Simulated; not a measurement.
# Ge(GeH3)H3 (Ge2H6): trial inputs and their diagnosis

Aim: try 2 inputs for Ge(GeH3)H3 (Ge2H6) as typed, read how each ends, and find what has to change.

Method: the settings change from run to run; program: unnamed code, Gaussian basis.

**1. The molecule**

The structure was relaxed beforehand with PBE0-D4 in a triple-zeta def2 set.

8 atoms, charge 0, spin multiplicity 1.

Atoms are counted from 1 here; the program's logs count them from 0.

Bond lengths: Ge1–Ge2 2.421 Å, Ge1–H6 1.537 Å, Ge1–H7 1.537 Å, Ge1–H8 1.537 Å, Ge2–H3 1.537 Å, Ge2–H4 1.537 Å, Ge2–H5 1.537 Å. Angles: Ge2–Ge1–H6 110.3°, Ge2–Ge1–H7 110.3°, Ge2–Ge1–H8 110.3°, H6–Ge1–H7 108.6°, H6–Ge1–H8 108.6°, H7–Ge1–H8 108.6°, Ge1–Ge2–H3 110.4°, Ge1–Ge2–H4 110.3°, Ge1–Ge2–H5 110.4°, H3–Ge2–H4 108.6°, H3–Ge2–H5 108.6°, H4–Ge2–H5 108.6°.

As a file:

```
Ge   -0.0032    0.0075   -1.2103
Ge    0.0031   -0.0072    1.2103
H     0.8311    1.1696    1.7497
H     0.6137   -1.3166    1.7334
H    -1.4307    0.1147    1.7494
H     1.4359   -0.0210   -1.7483
H    -0.6975    1.2741   -1.7347
H    -0.7523   -1.2211   -1.7495
```

**2. Attempt 1**

File in.yaml:

```yaml
crystal:
  periodic: [false, false, false]
  atoms:
    - {symbol: Ge, position_ang: [-0.003237, 0.007520, -1.210292]}
    - {symbol: Ge, position_ang: [0.003106, -0.007169, 1.210291]}
    - {symbol: H, position_ang: [0.831091, 1.169599, 1.749712]}
    - {symbol: H, position_ang: [0.613727, -1.316634, 1.733434]}
    - {symbol: H, position_ang: [-1.430737, 0.114683, 1.749355]}
    - {symbol: H, position_ang: [1.435909, -0.021004, -1.748265]}
    - {symbol: H, position_ang: [-0.697522, 1.274070, -1.734697]}
    - {symbol: H, position_ang: [-0.752336, -1.221066, -1.749527]}
basis:
  gaussian: {orbitals: cc-pVTZ-rifit, point_charges: [{charge: 0.50, position_ang: [6.107, 0.551, -0.625]}]}
hamiltonian: {xc: {name: r2SCAN0}}
output: {forces: true}
```

Run with:

```console
$ dft run in.yaml --threads 4 --pin off --events-out ev --progress --plain --max-ram 3916MiB
```

The program printed, shortened:

```text
Functional definition: r2SCAN0
  name "r2SCAN0"
  cite "Bursch, Neugebauer, Ehlert & Grimme, J. Chem. Phys. 156, 134105 (2022) doi:10.1063/5.0086040"
  cite "Furness, Kaplan, Ning, Perdew & Sun, J. Phys. Chem. Lett. 11, 8208 (2020) doi:10.1021/acs.jpclett.0c02405"
  cite "Furness, Kaplan, Ning, Perdew & Sun, J. Phys. Chem. Lett. 11, 9248 (2020) doi:10.1021/acs.jpclett.0c03077"
  parent r2scan
[...]
1874 factors; their error is unknown
[...]
mean field -90571.48736533 eV, -3328.4407691167 hartree, gradient 1.8e-5 eV, S^2 0.000000; 0 other end points of the search recorded, 0 dependent functions left out
[...]
reference -90571.48736942 eV, -3328.4407692671 hartree; 35, 35 occupied and 477, 477 virtual orbitals, 1874 factors
Total energy: -90571.48736942 eV, -3328.4407692671 hartree
Atom 0 at    -0.003237     0.007520    -1.210292 Å, force    -0.048009    -0.014786     1.885390 eV/Å
Atom 1 at     0.003106    -0.007169     1.210291 Å, force    -0.053120     0.006133    -1.863246 eV/Å
Atom 2 at     0.831091     1.169599     1.749712 Å, force     0.199507     0.254814     0.269355 eV/Å
Atom 3 at     0.613727    -1.316634     1.733434 Å, force     0.159933    -0.281979     0.266619 eV/Å
Atom 4 at    -1.430737     0.114683     1.749355 Å, force    -0.306333     0.025998     0.261311 eV/Å
Atom 5 at     1.435909    -0.021004    -1.748265 Å, force     0.321909    -0.005698    -0.277101 eV/Å
Atom 6 at    -0.697522     1.274070    -1.734697 Å, force    -0.124977     0.287498    -0.270153 eV/Å
Atom 7 at    -0.752336    -1.221066    -1.749527 Å, force    -0.144537    -0.271727    -0.271711 eV/Å
Dipole moment:    -0.084493    -0.007511     0.011068 e Å
```

It took 43 s on 4 threads of Intel Xeon at 2.50GHz, shared host; peak memory 1.7 GiB.

What is wrong: The run converged, but a converged run isn't a right one. The set cc-pVTZ-rifit is made for fitting, not for orbitals. Its energy is that of an unsuitable basis. Fix: name an orbital basis such as cc-pVTZ, and keep the fitting set for the fitting key, and remove the point charge.

**3. Attempt 2**

File in.yaml:

```yaml
crystal:
  periodic: [false, false, false]
  atoms:
    - {symbol: Ge, position_ang: [-0.003016, 0.131821, -0.825607]}
    - {symbol: Ge, position_ang: [-0.124489, -0.081022, 0.741484]}
    - {symbol: H, position_ang: [0.475475, 0.811283, 1.420650]}
    - {symbol: H, position_ang: [0.455597, -0.846014, 1.002402]}
    - {symbol: H, position_ang: [-0.824766, -0.016991, 1.056690]}
    - {symbol: H, position_ang: [0.985691, -0.041632, -1.014285]}
    - {symbol: H, position_ang: [-0.699668, 0.891733, -1.400431]}
    - {symbol: H, position_ang: [-0.576875, -0.722779, -1.162246]}
basis:
  gaussian: {orbitals: def2-mTZVPP}
hamiltonian: {xc: {name: SVWN5}}
output: {forces: true}
```

Launched as before.

The program printed, shortened:

```text
Functional definition: SVWN5
  name "SVWN5"
  cite "Dirac, Proc. Camb. Phil. Soc. 26, 376 (1930) doi:10.1017/S0305004100016108"
  cite "Slater, Phys. Rev. 81, 385 (1951) doi:10.1103/PhysRev.81.385"
  cite "Vosko, Wilk & Nusair, Can. J. Phys. 58, 1200 (1980) doi:10.1139/p80-159"
[...]
1034 factors; their error is unknown
[...]
mean field -112911.23153662 eV, -4149.4112249892 hartree, gradient 2.9e-5 eV, S^2 0.000000; 0 other end points of the search recorded, 0 dependent functions left out
[...]
reference -112911.23156870 eV, -4149.4112261683 hartree; 35, 35 occupied and 67, 67 virtual orbitals, 1034 factors
Total energy: -112911.23156870 eV, -4149.4112261683 hartree
Atom 0 at    -0.003016     0.131821    -0.825607 Å, force    -6.288310    19.414538   -27.612369 eV/Å
Atom 1 at    -0.124489    -0.081022     0.741484 Å, force    62.307205     7.906361    -5.796599 eV/Å
Atom 2 at     0.475475     0.811283     1.420650 Å, force     4.213234     6.205382     4.659385 eV/Å
Atom 3 at     0.455597    -0.846014     1.002402 Å, force    20.191842   -27.491777     9.367870 eV/Å
Atom 4 at    -0.824766    -0.016991     1.056690 Å, force   -91.014099     7.512711    41.331798 eV/Å
Atom 5 at     0.985691    -0.041632    -1.014285 Å, force    29.668214    -4.484939    -7.323337 eV/Å
Atom 6 at    -0.699668     0.891733    -1.400431 Å, force    -7.276008     9.623208    -6.837601 eV/Å
Atom 7 at    -0.576875    -0.722779    -1.162246 Å, force   -11.802077   -18.685483    -7.789148 eV/Å
Dipole moment:    -0.007329    -0.042806    -0.036642 e Å
```

Run time: 2.2 s. Hardware: 4 threads of Intel Xeon at 2.50GHz, shared host.

Diagnosis: It ended without an error, which proves nothing about the input. The geometry is squeezed well below its size. The shortest distance is 0.77 Å (Ge2–H5), against 1.54 Å in the relaxed molecule. Its coordinates are also moved off the relaxed structure. Its energy is no property of the relaxed molecule. Fix: use the relaxed coordinates.

**4. How the tries ended**

```tsv
attempt	level	ended	cause	time
1	r2SCAN0/cc-pVTZ-rifit	converged	the set cc-pVTZ-rifit is made for fitting, not for orbitals	43 s
2	SVWN5/def2-mTZVPP	converged	the geometry is squeezed well below its size	2.2 s
```

**Reading.** 2 converged. The dangerous case is the input that converges on a wrong geometry, charge, spin, basis or grid: often only a look at the input shows it.
